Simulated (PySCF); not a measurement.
# C2HF2Ga (SMILES C#[C][Ga]([F])[F]): r2SCAN/def2-SVP

What is the vertical singlet–triplet gap of C2HF2Ga at r2SCAN/def2-SVP? 

The results are computed with PySCF 2.14.0.

### 1 The structure to begin with

The species is C2HF2Ga (6 atoms), meant as a singlet with charge 0. SMILES: `C#[C][Ga]([F])[F]`. The shape is that of a PBE0-D4/def2-TZVP optimisation.

Bond lengths: C1–C2 1.205 Å, C2–Ga3 1.875 Å, Ga3–F4 1.734 Å, Ga3–F5 1.734 Å, C1–H6 1.067 Å. Angles: C1–C2–Ga3 180.0°, C2–Ga3–F4 123.5°, C2–Ga3–F5 123.5°, F4–Ga3–F5 113.0°, C2–C1–H6 180.0°.

### 2 A single-point energy at r2SCAN/def2-SVP

Input file run.py:

```python
# C#[C][Ga]([F])[F]
from pyscf import gto, dft

system = gto.M(
    atom='''
C       -0.242600       0.981600       1.587200
C       -0.087000       0.352900       0.570900
Ga       0.154500      -0.624900      -1.010200
F        0.241600      -2.356000      -1.061300
F        0.313800       0.108300      -2.573600
H       -0.380300       1.538200       2.487000
''',
    charge=0,
    basis='def2-svp',
    spin=0,
    max_memory=1860,
    verbose=4,
)

myscf = dft.RKS(system)
myscf.xc = 'r2scan'
myscf.grids.level = 3
myscf.conv_tol = 1e-10
myscf.kernel()
if not myscf.converged:
    myscf = myscf.newton().run(myscf.mo_coeff, myscf.mo_occ)

e_tot = myscf.e_tot
print('E(%s) = %.9f' % ('R2SCAN', e_tot))
```

On the command line:

```bash
$ OMP_NUM_THREADS=1 python run.py
```

The program printed:

```text
PySCF version 2.14.0

[INPUT] num. atoms = 6
[INPUT] num. electrons = 62
[INPUT] charge = 0
[INPUT] spin (= nelec alpha-beta = 2S) = 0
[INPUT] symmetry False subgroup None
[INPUT] Mole.unit = angstrom
[INPUT] Symbol           X                Y                Z      unit          X                Y                Z       unit  Magmom
[INPUT]  1 C     -0.242600000000   0.981600000000   1.587200000000 AA   -0.458447557819   1.854955163873   2.999373304910 Bohr   0.0
[INPUT]  2 C     -0.087000000000   0.352900000000   0.570900000000 AA   -0.164406172837   0.666884349359   1.078844644514 Bohr   0.0
[INPUT]  3 Ga     0.154500000000  -0.624900000000  -1.010200000000 AA    0.291962686245  -1.180889855241  -1.909001331036 Bohr   0.0
[INPUT]  4 F      0.241600000000  -2.356000000000  -1.061300000000 AA    0.456557831695  -4.452194749475  -2.005566336001 Bohr   0.0
[INPUT]  5 F      0.313800000000   0.108300000000  -2.573600000000 AA    0.592996057889   0.204657339290  -4.863399154181 Bohr   0.0
[INPUT]  6 H     -0.380300000000   1.538200000000   2.487000000000 AA   -0.718662845172   2.906776724806   4.699748871793 Bohr   0.0

nuclear repulsion = 326.800105802651
number of shells = 39
number of NR pGTOs = 177
number of NR cGTOs = 93
basis = def2-svp
ecp = {}

******** <class 'pyscf.dft.rks.RKS'> ********
method = RKS
initial guess = minao
damping factor = 0
level_shift factor = 0
DIIS = <class 'pyscf.scf.diis.CDIIS'>
diis_start_cycle = 1
diis_space = 8
diis_damp = 0
SCF conv_tol = 1e-10
SCF conv_tol_grad = None
SCF max_cycles = 50
direct_scf = True
direct_scf_tol = 1e-13
XC library pyscf.dft.libxc version 7.0.0
    S. Lehtola, C. Steigemann, M. J.T. Oliveira, and M. A.L. Marques.,  SoftwareX 7, 1–5 (2018)
XC functionals = r2scan
    J. W. Furness, A. D. Kaplan, J. Ning, J. P. Perdew, and J. Sun.,  J. Phys. Chem. Lett. 11, 8208-8215 (2020)
    J. W. Furness, A. D. Kaplan, J. Ning, J. P. Perdew, and J. Sun.,  J. Phys. Chem. Lett. 11, 9248-9248 (2020)
    J. W. Furness, A. D. Kaplan, J. Ning, J. P. Perdew, and J. Sun.,  J. Phys. Chem. Lett. 11, 8208-8215 (2020)
    J. W. Furness, A. D. Kaplan, J. Ning, J. P. Perdew, and J. Sun.,  J. Phys. Chem. Lett. 11, 9248-9248 (2020)
radial grids:
    Treutler-Ahlrichs [JCP 102, 346 (1995); DOI:10.1063/1.469408] (M4) radial grids

becke partition: Becke, JCP 88, 2547 (1988); DOI:10.1063/1.454033
pruning grids: <function nwchem_prune>
grids dens level: 3
symmetrized grids: False
atomic radii adjust function: <function treutler_atomic_radii_adjust>
small_rho_cutoff = 0
Set gradient conv threshold to 1e-05
Initial guess from minao.
tot grids = 87472
init E= -2200.52073135447
  HOMO = -0.361144215388944  LUMO = -0.105904432973964  gap/eV = 6.94543
cycle= 1 E= -2200.55160271885  delta_E= -0.0309  |g|= 1.13  |ddm|= 3.19
  HOMO = -0.178242678610387  LUMO = -0.0677393916079327  gap/eV = 3.00695
cycle= 2 E= -2199.6992742933  delta_E= 0.852  |g|=  2.5  |ddm|= 2.94
  HOMO = -0.257920426585727  LUMO = -0.0725380382228544  gap/eV = 5.04451
cycle= 3 E= -2200.74739180533  delta_E= -1.05  |g|= 0.301  |ddm|= 2.14
  HOMO = -0.304168216776273  LUMO = -0.085989851802597  gap/eV = 5.93694
cycle= 4 E= -2200.76422400554  delta_E= -0.0168  |g|= 0.144  |ddm|= 0.418
  HOMO = -0.304004855391722  LUMO = -0.0863250585135207  gap/eV = 5.92337
cycle= 5 E= -2200.76550547065  delta_E= -0.00128  |g|= 0.116  |ddm|= 0.179
  HOMO = -0.298644701445324  LUMO = -0.0856684149566704  gap/eV = 5.79538
cycle= 6 E= -2200.76916934679  delta_E= -0.00366  |g|= 0.0102  |ddm|= 0.0912
  HOMO = -0.297011853347453  LUMO = -0.0846675425844103  gap/eV = 5.77818
cycle= 7 E= -2200.76919089317  delta_E= -2.15e-05  |g|= 0.00326  |ddm|= 0.0106
  HOMO = -0.297294639529387  LUMO = -0.0847006528041652  gap/eV = 5.78498
cycle= 8 E= -2200.76919288096  delta_E= -1.99e-06  |g|= 0.000353  |ddm|= 0.00311
  HOMO = -0.297251707341851  LUMO = -0.0847102118283463  gap/eV = 5.78355
cycle= 9 E= -2200.76919292022  delta_E= -3.93e-08  |g|= 5.79e-05  |ddm|= 0.000553
  HOMO = -0.29725623776875  LUMO = -0.0847098190136326  gap/eV = 5.78368
cycle= 10 E= -2200.76919292076  delta_E= -5.46e-10  |g|= 3.91e-05  |ddm|= 7.08e-05
  HOMO = -0.297256676116484  LUMO = -0.0847098411940865  gap/eV = 5.78369
cycle= 11 E= -2200.76919292105  delta_E= -2.81e-10  |g|= 4.71e-06  |ddm|= 2.97e-05
  HOMO = -0.297256835001465  LUMO = -0.0847099025401521  gap/eV = 5.78370
cycle= 12 E= -2200.76919292102  delta_E= 2.18e-11  |g|= 3.34e-07  |ddm|= 4.47e-06
  HOMO = -0.29725676479618  LUMO = -0.0847098739451511  gap/eV = 5.78370
Extra cycle  E= -2200.76919292103  delta_E= -1.09e-11  |g|= 3.28e-07  |ddm|= 6.31e-07
converged SCF energy = -2200.76919292103
E(R2SCAN) = -2200.769192921
```

Wall time 17 s (1 thread of Arm Neoverse V1, shared host); peak memory 0.47 GiB.

### 3 The triplet

Input file input.xyz:

```xyz
6
C2HF2Ga
C     -0.242600     0.981600     1.587200
C     -0.087000     0.352900     0.570900
Ga     0.154500    -0.624900    -1.010200
F      0.241600    -2.356000    -1.061300
F      0.313800     0.108300    -2.573600
H     -0.380300     1.538200     2.487000
```

Input file input.py:

```python
from pyscf import gto, dft

mol = gto.Mole()
mol.atom = 'input.xyz'
mol.max_memory = 1860
mol.spin = 2
mol.verbose = 3
mol.basis = 'def2-svp'
mol.build()

ks = dft.UKS(mol, xc='r2scan')
ks.grids.level = 3
ks.conv_tol = 1e-10
ks.kernel()
if not ks.converged:
    ks = ks.newton().run(ks.mo_coeff, ks.mo_occ)

e_final = ks.e_tot
print('Final energy', e_final)
```

On the command line:

```bash
$ OMP_NUM_THREADS=1 python input.py
```

The program printed:

```text
WARN: HOMO -0.105904432973966 >= LUMO -0.361144215388944

WARN: HOMO -0.120968924225516 >= LUMO -0.134752764235563

WARN: HOMO -0.0980259470813034 >= LUMO -0.218788218782398

WARN: HOMO -0.130015289675502 >= LUMO -0.311206100609463

WARN: HOMO -0.113064927320333 >= LUMO -0.283111584368146

WARN: HOMO -0.11831677575079 >= LUMO -0.294537184494184

WARN: HOMO -0.120558559999117 >= LUMO -0.29192441638277

WARN: HOMO -0.120991381706277 >= LUMO -0.288797218854093

WARN: HOMO -0.123050161495377 >= LUMO -0.290628628417075

WARN: HOMO -0.123006533049048 >= LUMO -0.290350234134525

WARN: HOMO -0.122765718594842 >= LUMO -0.290715754713516

WARN: HOMO -0.122751752234663 >= LUMO -0.290528860226715

WARN: HOMO -0.12269744224008 >= LUMO -0.290304424378587

WARN: HOMO -0.122722963699396 >= LUMO -0.290325492798815

WARN: HOMO -0.122656628727137 >= LUMO -0.290203672439695

WARN: HOMO -0.122650975378243 >= LUMO -0.290178870235309

WARN: HOMO -0.122665398003119 >= LUMO -0.290199084537742

WARN: HOMO -0.122659844163886 >= LUMO -0.290188466590087

WARN: HOMO -0.122660950767966 >= LUMO -0.290191477024878

WARN: HOMO -0.12266067631683 >= LUMO -0.290190881960214

WARN: HOMO -0.122660594811098 >= LUMO -0.290190617163629

WARN: HOMO -0.12266035813154 >= LUMO -0.290189895940263

WARN: HOMO -0.122660626732162 >= LUMO -0.290190535524776

WARN: HOMO -0.122660457238582 >= LUMO -0.290190328722227

WARN: HOMO -0.122660758161758 >= LUMO -0.290191100829802

converged SCF energy = -2200.57500958003  <S^2> = 2.0075765  2S+1 = 3.0050467
Final energy -2200.5750095800254
```

Wall time 57 s (1 thread of Arm Neoverse V1, shared host); peak memory 0.49 GiB.

### 4 Results

Level: r2SCAN/def2-SVP.

| quantity | value |
| --- | --- |
| singlet: total energy | -2200.76919 Eh |
| singlet: dipole moment | 3.13 D |
| singlet: HOMO energy | -8.09 eV |
| singlet: LUMO energy | -2.31 eV |
| singlet: HOMO–LUMO gap | 5.78 eV |
| triplet: total energy | -2200.57501 Eh |
| triplet: dipole moment | 5.52 D |
| triplet: HOMO energy (highest over α and β) | -3.34 eV |
| triplet: ⟨S²⟩ | 2.008 |
| vertical energy of the triplet above the singlet | 5.284 eV |

In words: At this shape the triplet lies 5.28 eV (122 kcal/mol) above the singlet. Mulliken charges (triplet) run from -0.38 on F4 to +0.63 on Ga3.
